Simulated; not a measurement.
# As2H2 (triplet): correlated methods under varied settings at a displaced geometry (v1)

Aim: run As2H2 (triplet) at one geometry under a spread of methods and options, and see what each costs and gives.

Program: an electronic-structure code, Gaussian basis. Level of theory: the settings change from run to run. These are calculated values, not measurements.

20 further runs of the same task are left out: 6 that didn't finish, 14 set aside as unsound or not needed. Runs told in other sessions of the task aren't counted.

**1. The system**

The geometry is a PBE0/def2-TZVP stationary point (not a proven minimum) with its atoms shifted at random (size 0.040 Å). No spin-orbit coupling is included. The filled d shell of As may be among the frozen orbitals whatever the setting's name suggests.

4 atoms, charge 0, spin multiplicity 3.

Atoms are counted from 1 here; the program's logs count them from 0.

Bond lengths: As1–As2 2.422 Å, As1–H3 1.527 Å, As2–H4 1.573 Å. Angles: As2–As1–H3 90.8°, As1–As2–H4 93.3°.

As a file:

```
As    0.01475   -0.02665    1.21094
As    0.01392    0.02612   -1.21006
H    -1.01378    1.10042    1.25789
H    -1.11663   -1.06122   -1.32358
```

**2. CCSD on UHF/STO-3G**

Input file in.yaml:

```yaml
crystal:
  periodic: [false, false, false]
  atoms:
    - {symbol: As, position_ang: [0.014746, -0.026651, 1.210944]}
    - {symbol: As, position_ang: [0.013915, 0.026124, -1.210061]}
    - {symbol: H, position_ang: [-1.013784, 1.100421, 1.257891]}
    - {symbol: H, position_ang: [-1.116626, -1.061218, -1.323584]}
basis:
  gaussian: {orbitals: STO-3G}
magnetization: {spin_polarized: true, initial_magnetization: 2}
correlation: {method: ccsd, electrons: all}
scf: {omitted_lower_state_checks: [cluster_reference]}
```

Run with:

```bash
$ dft run in.yaml --threads 1 --pin off --events-out ev --progress --plain --max-ram 2393MiB
```

The program printed:

```text
Functional definition: HF
  name "HF"
  cite "Fock, Z. Phys. 61, 126 (1930) doi:10.1007/BF01340294"
  parent pbe
  exchange = exact_x
  correlation = 0
these checks for a lower state are left out or cut short: cluster_reference
378 factors; integrals over basis functions are off by at most 2.0e-5 eV
mean field evaluation 1: about -120266.0360 eV, gradient 4.2e0 eV
mean field evaluation 2: about -120266.0466 eV, gradient 4.3e0 eV
mean field evaluation 4: about -120266.3678 eV, gradient 5.0e-1 eV
mean field evaluation 8: about -120266.3772 eV, gradient 2.3e-6 eV
mean field -120266.37722694 eV, -4419.7078436117 hartree, gradient 7.1e-6 eV, S^2 2.006761; 0 other end points of the search recorded, 0 dependent functions left out
reference -120266.37722694 eV, -4419.7078436117 hartree; 35, 33 occupied and 3, 5 virtual orbitals, 378 factors
second order -1.19459245 eV of doubles, -0.00000000 eV of singles
cycle   1  -1.56395537 eV  change   -3.7e-1 eV  update   6.1e-2
cycle   2  -1.80013891 eV  change   -2.4e-1 eV  update   2.8e-2
cycle   3  -1.81586709 eV  change   -1.6e-2 eV  update   9.5e-3
cycle   4  -1.82192491 eV  change   -6.1e-3 eV  update   4.4e-3
cycle   5  -1.82364415 eV  change   -1.7e-3 eV  update   1.9e-3
cycle   6  -1.82375482 eV  change   -1.1e-4 eV  update   6.4e-4
cycle   7  -1.82391434 eV  change   -1.6e-4 eV  update   2.7e-4
cycle   8  -1.82399289 eV  change   -7.9e-5 eV  update   1.2e-4
cycle   9  -1.82399128 eV  change    1.6e-6 eV  update   6.6e-5
Total energy: -120268.20121822 eV, -4419.7748740550 hartree
Checks for a lower state left out: cluster_reference
```

Run time: 1.7 s. Hardware: 1 thread of Intel Xeon Platinum 8488C, shared host.

From the report: ⟨S²⟩ of the determinant 2.007 (pure triplet: 2.00); correlation -1.8240 eV; T1 0.004; largest double amplitude 0.07.

**3. CASSCF(4,3)/cc-pVDZ**

in.yaml, as its differences from that of step 2:

```diff
@@ -8,5 +8,4 @@
 basis:
-  gaussian: {orbitals: STO-3G}
-magnetization: {spin_polarized: true, initial_magnetization: 2}
-correlation: {method: ccsd, electrons: all}
-scf: {omitted_lower_state_checks: [cluster_reference]}
+  gaussian: {orbitals: cc-pVDZ}
+magnetization: {spin_polarized: false, initial_magnetization: 2}
+correlation: {active_space: {window: {electrons: 4, orbitals: 3}}}
```

Launched as before.

The program printed:

```text
Functional definition: HF
  name "HF"
  cite "Fock, Z. Phys. 61, 126 (1930) doi:10.1007/BF01340294"
  parent pbe
  exchange = exact_x
  correlation = 0
746 factors; integrals over basis functions are off by at most 1.1e-3 eV
mean field evaluation 1: about -121620.0032 eV, gradient 8.3e0 eV
mean field evaluation 2: about -121620.0052 eV, gradient 8.3e0 eV
mean field evaluation 4: about -121620.7407 eV, gradient 7.6e-1 eV
mean field evaluation 8: about -121620.7455 eV, gradient 1.1e-3 eV
mean field -121620.74552668 eV, -4469.4799606031 hartree, gradient 2.4e-6 eV, S^2 2.000000; 0 other end points of the search recorded, 0 dependent functions left out
reference -121620.74552668 eV, -4469.4799606031 hartree; 35, 33 occupied and 29, 31 virtual orbitals, 746 factors
state -121620.74552668 eV, -4469.4799606031 hartree
Total energy: -121620.74552668 eV, -4469.4799606031 hartree
```

Wall time 6.5 s (1 thread of Intel Xeon Platinum 8488C, shared host).

From the report: 9 determinants; active occupations 2.00, 1.00, 1.00. With so small a space the active step adds no correlation: the energy is the mean field's.

**4. BCCD(T) on UHF/cc-pVDZ**

in.yaml, as its differences from that of step 3:

```diff
@@ -9,3 +9,5 @@
   gaussian: {orbitals: cc-pVDZ}
-magnetization: {spin_polarized: false, initial_magnetization: 2}
-correlation: {active_space: {window: {electrons: 4, orbitals: 3}}}
+magnetization: {spin_polarized: true, initial_magnetization: 2}
+correlation: {method: bccd_t, electrons: outside_noble_gas}
+accuracy: high
+scf: {lower_state_search: off}
```

The command is unchanged.

The program printed:

```text
Functional definition: HF
  name "HF"
  cite "Fock, Z. Phys. 61, 126 (1930) doi:10.1007/BF01340294"
  parent pbe
  exchange = exact_x
  correlation = 0
these checks for a lower state are left out or cut short: stability, starts, cluster_reference, orbital_swaps, neighbouring_geometries, increment
1332 factors; integrals over basis functions are off by at most 4.5e-9 eV
mean field evaluation 1: about -121620.0191 eV, gradient 7.3e0 eV
mean field evaluation 2: about -121620.0299 eV, gradient 7.3e0 eV
mean field evaluation 4: about -121620.9146 eV, gradient 9.4e-1 eV
mean field evaluation 8: about -121620.9416 eV, gradient 1.7e-3 eV
mean field -121620.94112882 eV, -4469.4871488494 hartree, gradient 2.3e-8 eV, S^2 2.021089; 0 other end points of the search recorded, 0 dependent functions left out
28 core orbitals not correlated: weight in the atoms' cores, before any rotation towards them, 1.000 or more for the frozen orbitals, at most 0.000 for the correlated occupied ones
reference -121620.94112882 eV, -4469.4871488494 hartree; 7, 5 occupied and 29, 31 virtual orbitals, 1332 factors
second order -4.85614590 eV of doubles, -0.00000000 eV of singles
cycle   1  -5.58513034 eV  change   -7.3e-1 eV  update   7.4e-2
cycle   2  -5.85223646 eV  change   -2.7e-1 eV  update   2.9e-2
cycle   3  -5.87339646 eV  change   -2.1e-2 eV  update   1.2e-2
cycle   4  -5.86798979 eV  change    5.4e-3 eV  update   5.5e-3
cycle   5  -5.86698287 eV  change    1.0e-3 eV  update   2.9e-3
cycle   6  -5.86631781 eV  change    6.7e-4 eV  update   1.3e-3
cycle   7  -5.86671516 eV  change   -4.0e-4 eV  update   6.6e-4
cycle   8  -5.86673026 eV  change   -1.5e-5 eV  update   3.2e-4
cycle   9  -5.86659486 eV  change    1.4e-4 eV  update   1.3e-4
cycle  10  -5.86662805 eV  change   -3.3e-5 eV  update   5.2e-5
cycle  11  -5.86662114 eV  change    6.9e-6 eV  update   2.1e-5
cycle  12  -5.86662263 eV  change   -1.5e-6 eV  update   7.7e-6
cycle  13  -5.86661774 eV  change    4.9e-6 eV  update   3.4e-6
cycle  14  -5.86661820 eV  change   -4.6e-7 eV  update   1.4e-6
cycle  15  -5.86661902 eV  change   -8.2e-7 eV  update   6.4e-7
cycle  16  -5.86661923 eV  change   -2.0e-7 eV  update   2.8e-7
cycle  17  -5.86661925 eV  change   -2.5e-8 eV  update   1.4e-7
cycle  18  -5.86661921 eV  change    4.5e-8 eV  update   7.6e-8
cycle  19  -5.86661921 eV  change   -8.9e-9 eV  update   4.7e-8
cycle  20  -5.86661920 eV  change    1.2e-8 eV  update   3.6e-8
cycle  21  -5.86661920 eV  change   2.8e-10 eV  update   2.9e-8
cycle  22  -5.86661944 eV  change   -2.4e-7 eV  update   9.5e-8
cycle  23  -5.86661949 eV  change   -4.3e-8 eV  update   3.3e-8
cycle  24  -5.86661950 eV  change   -1.5e-8 eV  update   1.4e-8
cycle  25  -5.86661950 eV  change   -2.4e-9 eV  update   7.6e-9
cycle  26  -5.86661951 eV  change  -6.7e-10 eV  update   3.8e-9
cycle  27  -5.86661951 eV  change  -5.5e-11 eV  update   1.6e-9
cycle  28  -5.86661951 eV  change   5.0e-11 eV  update  6.4e-10
perturbative correction -0.18685459 eV, -0.0068667796 hartree
Total energy: -121626.99460292 eV, -4469.7096099193 hartree
Checks for a lower state left out: stability, starts, cluster_reference, orbital_swaps, neighbouring_geometries, increment
```

It took 6.5 s on 1 thread of Intel Xeon Platinum 8488C, shared host; peak memory 0.25 GiB.

From the report: ⟨S²⟩ of the determinant 2.021 (pure triplet: 2.00); correlation -6.0535 eV; largest double amplitude 0.07.

**5. MP2 on ROHF/cc-pVDZ**

in.yaml, as its differences from that of step 4:

```diff
@@ -9,5 +9,4 @@
   gaussian: {orbitals: cc-pVDZ}
-magnetization: {spin_polarized: true, initial_magnetization: 2}
-correlation: {method: bccd_t, electrons: outside_noble_gas}
+magnetization: {spin_polarized: false, initial_magnetization: 2}
+correlation: {method: mp2, electrons: valence}
 accuracy: high
-scf: {lower_state_search: off}
```

Launched as before.

The program printed:

```text
Functional definition: HF
  name "HF"
  cite "Fock, Z. Phys. 61, 126 (1930) doi:10.1007/BF01340294"
  parent pbe
  exchange = exact_x
  correlation = 0
1332 factors; integrals over basis functions are off by at most 4.5e-9 eV
mean field evaluation 1: about -121619.9933 eV, gradient 8.3e0 eV
mean field evaluation 2: about -121620.0037 eV, gradient 8.3e0 eV
mean field evaluation 4: about -121620.7405 eV, gradient 7.7e-1 eV
mean field evaluation 8: about -121620.7457 eV, gradient 1.3e-3 eV
mean field -121620.74565915 eV, -4469.4799654714 hartree, gradient 4.5e-8 eV, S^2 2.000000; 0 other end points of the search recorded, 0 dependent functions left out
mean field evaluation 16: about -121620.9146 eV, gradient 9.4e-1 eV
18 core orbitals not correlated: weight in the atoms' cores, before any rotation towards them, 1.000 or more for the frozen orbitals, at most 0.000 for the correlated occupied ones
reference -121620.74565915 eV, -4469.4799654714 hartree; 17, 15 occupied and 29, 31 virtual orbitals, 1332 factors
second order -5.91973012 eV of doubles, -0.12198936 eV of singles
Total energy: -121626.78737863 eV, -4469.7019945670 hartree
```

It took 4.1 s on 1 thread of Intel Xeon Platinum 8488C, shared host; peak memory 0.25 GiB.

**6. HF (ROHF)/cc-pVDZ**

in.yaml, as its differences from that of step 5:

```diff
@@ -10,3 +10,4 @@
 magnetization: {spin_polarized: false, initial_magnetization: 2}
-correlation: {method: mp2, electrons: valence}
+hamiltonian: {xc: hf}
 accuracy: high
+output: {forces: true, orbitals: {seedname: orbitals}}
```

The command is unchanged.

The program printed:

```text
Functional definition: HF
  name "HF"
  cite "Fock, Z. Phys. 61, 126 (1930) doi:10.1007/BF01340294"
  parent pbe
  exchange = exact_x
  correlation = 0
1332 factors; integrals over basis functions are off by at most 4.5e-9 eV
mean field evaluation 1: about -121619.9933 eV, gradient 8.3e0 eV
mean field evaluation 2: about -121620.0037 eV, gradient 8.3e0 eV
mean field evaluation 4: about -121620.7405 eV, gradient 7.7e-1 eV
mean field evaluation 8: about -121620.7457 eV, gradient 1.3e-3 eV
mean field -121620.74565915 eV, -4469.4799654714 hartree, gradient 4.5e-8 eV, S^2 2.000000; 0 other end points of the search recorded, 0 dependent functions left out
the calculation of the forces begins
reference -121620.74565915 eV, -4469.4799654714 hartree; 35, 33 occupied and 29, 31 virtual orbitals, 1332 factors
Total energy: -121620.74565915 eV, -4469.4799654714 hartree
Atom 0 at     0.014746    -0.026651     1.210944 Å, force    -0.140637     0.213312     0.158864 eV/Å
Atom 1 at     0.013915     0.026124    -1.210061 Å, force    -0.615037    -0.744755    -0.338136 eV/Å
Atom 2 at    -1.013784     1.100421     1.257891 Å, force     0.092961    -0.123141     0.157994 eV/Å
Atom 3 at    -1.116626    -1.061218    -1.323584 Å, force     0.662713     0.654585     0.021278 eV/Å
Dipole moment:    -0.094406     0.010947     0.010344 e Å
```

Run time: 4.8 s. Hardware: 1 thread of Intel Xeon Platinum 8488C, shared host.

**7. BCCD on UHF/6-31G***

Input file in.yaml:

```yaml
crystal:
  periodic: [false, false, false]
  atoms:
    - {symbol: As, position_ang: [0.014746, -0.026651, 1.210944]}
    - {symbol: As, position_ang: [0.013915, 0.026124, -1.210061]}
    - {symbol: H, position_ang: [-1.013784, 1.100421, 1.257891]}
    - {symbol: H, position_ang: [-1.116626, -1.061218, -1.323584]}
basis:
  gaussian: {orbitals: "6-31G*"}
magnetization: {spin_polarized: true, initial_magnetization: 2}
correlation: {method: bccd, electrons: outside_noble_gas}
scf: {omitted_lower_state_checks: [cluster_reference]}
output: {forces: true}
```

Launched as before.

The program printed:

```text
Functional definition: HF
  name "HF"
  cite "Fock, Z. Phys. 61, 126 (1930) doi:10.1007/BF01340294"
  parent pbe
  exchange = exact_x
  correlation = 0
these checks for a lower state are left out or cut short: cluster_reference
726 factors; integrals over basis functions are off by at most 1.1e-3 eV
mean field evaluation 1: about -121605.5809 eV, gradient 7.4e0 eV
mean field evaluation 2: about -121605.6056 eV, gradient 7.4e0 eV
mean field evaluation 4: about -121606.5257 eV, gradient 1.0e0 eV
mean field evaluation 8: about -121606.5552 eV, gradient 1.3e-1 eV
mean field -121606.55619564 eV, -4468.9585123054 hartree, gradient 4.2e-6 eV, S^2 2.021817; 0 other end points of the search recorded, 0 dependent functions left out
28 core orbitals not correlated: weight in the atoms' cores, before any rotation towards them, 1.000 or more for the frozen orbitals, at most 0.000 for the correlated occupied ones
reference -121606.55619564 eV, -4468.9585123054 hartree; 7, 5 occupied and 39, 41 virtual orbitals, 726 factors
second order -4.45928448 eV of doubles, -0.00000000 eV of singles
cycle   1  -5.15135676 eV  change   -6.9e-1 eV  update   7.7e-2
cycle   2  -5.42765210 eV  change   -2.8e-1 eV  update   3.1e-2
cycle   3  -5.45293856 eV  change   -2.5e-2 eV  update   1.2e-2
cycle   4  -5.44778697 eV  change    5.2e-3 eV  update   5.7e-3
cycle   5  -5.44699148 eV  change    8.0e-4 eV  update   3.0e-3
cycle   6  -5.44626159 eV  change    7.3e-4 eV  update   1.3e-3
cycle   7  -5.44669755 eV  change   -4.4e-4 eV  update   6.8e-4
cycle   8  -5.44673712 eV  change   -4.0e-5 eV  update   3.2e-4
cycle   9  -5.44656601 eV  change    1.7e-4 eV  update   1.4e-4
cycle  10  -5.44660681 eV  change   -4.1e-5 eV  update   5.5e-5
cycle  11  -5.44660315 eV  change    3.7e-6 eV  update   2.2e-5
cycle  12  -5.44660579 eV  change   -2.6e-6 eV  update   8.2e-6
cycle  13  -5.44660003 eV  change    5.8e-6 eV  update   3.7e-6
cycle  14  -5.44659966 eV  change    3.7e-7 eV  update   1.5e-6
cycle  15  -5.44660067 eV  change   -1.0e-6 eV  update   6.9e-7
the calculation of the forces begins
mean field evaluation 16: about -121606.5562 eV, gradient 4.2e-6 eV
Total energy: -121612.00279631 eV, -4469.1586711883 hartree
Atom 0 at     0.014746    -0.026651     1.210944 Å, force     0.217702    -0.227298     0.309952 eV/Å
Atom 1 at     0.013915     0.026124    -1.210061 Å, force    -0.227974    -0.311547    -0.445957 eV/Å
Atom 2 at    -1.013784     1.100421     1.257891 Å, force    -0.258657     0.268318     0.113542 eV/Å
Atom 3 at    -1.116626    -1.061218    -1.323584 Å, force     0.268929     0.270527     0.022462 eV/Å
Dipole moment:    -0.140461     0.010626     0.007727 e Å
Checks for a lower state left out: cluster_reference
```

It took 10 s on 1 thread of Intel Xeon Platinum 8488C, shared host; peak memory 0.31 GiB.

From the report: ⟨S²⟩ of the determinant 2.022 (pure triplet: 2.00); correlation -5.4466 eV; largest double amplitude 0.07.

**8. The runs in one table**

Where basis and cores are those of an earlier UCCSDT(Q)/cc-pVDZ run (-121627.0365 eV), and the records show the same count of frozen orbitals and kind of state, the miss against it is given; a blank cell means that this couldn't be shown.

| level | correlated | functions | energy (eV) | from UCCSDT(Q) (meV) | time |
| --- | --- | --- | --- | --- | --- |
| CCSD on UHF/STO-3G | all | 38 | -120268.2012 |  | 1.7 s |
| CASSCF(4,3)/cc-pVDZ |  | 64 | -121620.7455 | 6291.0 | 6.5 s |
| BCCD(T) on UHF/cc-pVDZ | outside noble gas | 64 | -121626.9946 | 41.9 | 6.5 s |
| MP2 on ROHF/cc-pVDZ | valence | 64 | -121626.7874 |  | 4.1 s |
| HF (ROHF)/cc-pVDZ |  | 64 | -121620.7457 | 6290.9 | 4.8 s |
| BCCD on UHF/6-31G* | outside noble gas | 74 | -121612.0028 |  | 10 s |

**9. Outcome**

| quantity | value |
| --- | --- |
| runs | 6 |
| quickest | CCSD on UHF/STO-3G, 1.7 s |
| slowest | BCCD on UHF/6-31G*, 10 s |

**Reading.** Total energies in different bases, with other cores or another treatment of relativity can't be set against each other. «valence» and «outside noble gas» are the program's key words; the logs give how many orbitals each freezes, and for Ga to Kr the 3d shell needn't follow the word's plain sense. BCCD on UHF/6-31G* took 6 times as long as CCSD on UHF/STO-3G; the jobs differ in more than the method. Hartree-Fock, CASSCF and CASCI lack dynamic correlation by design.
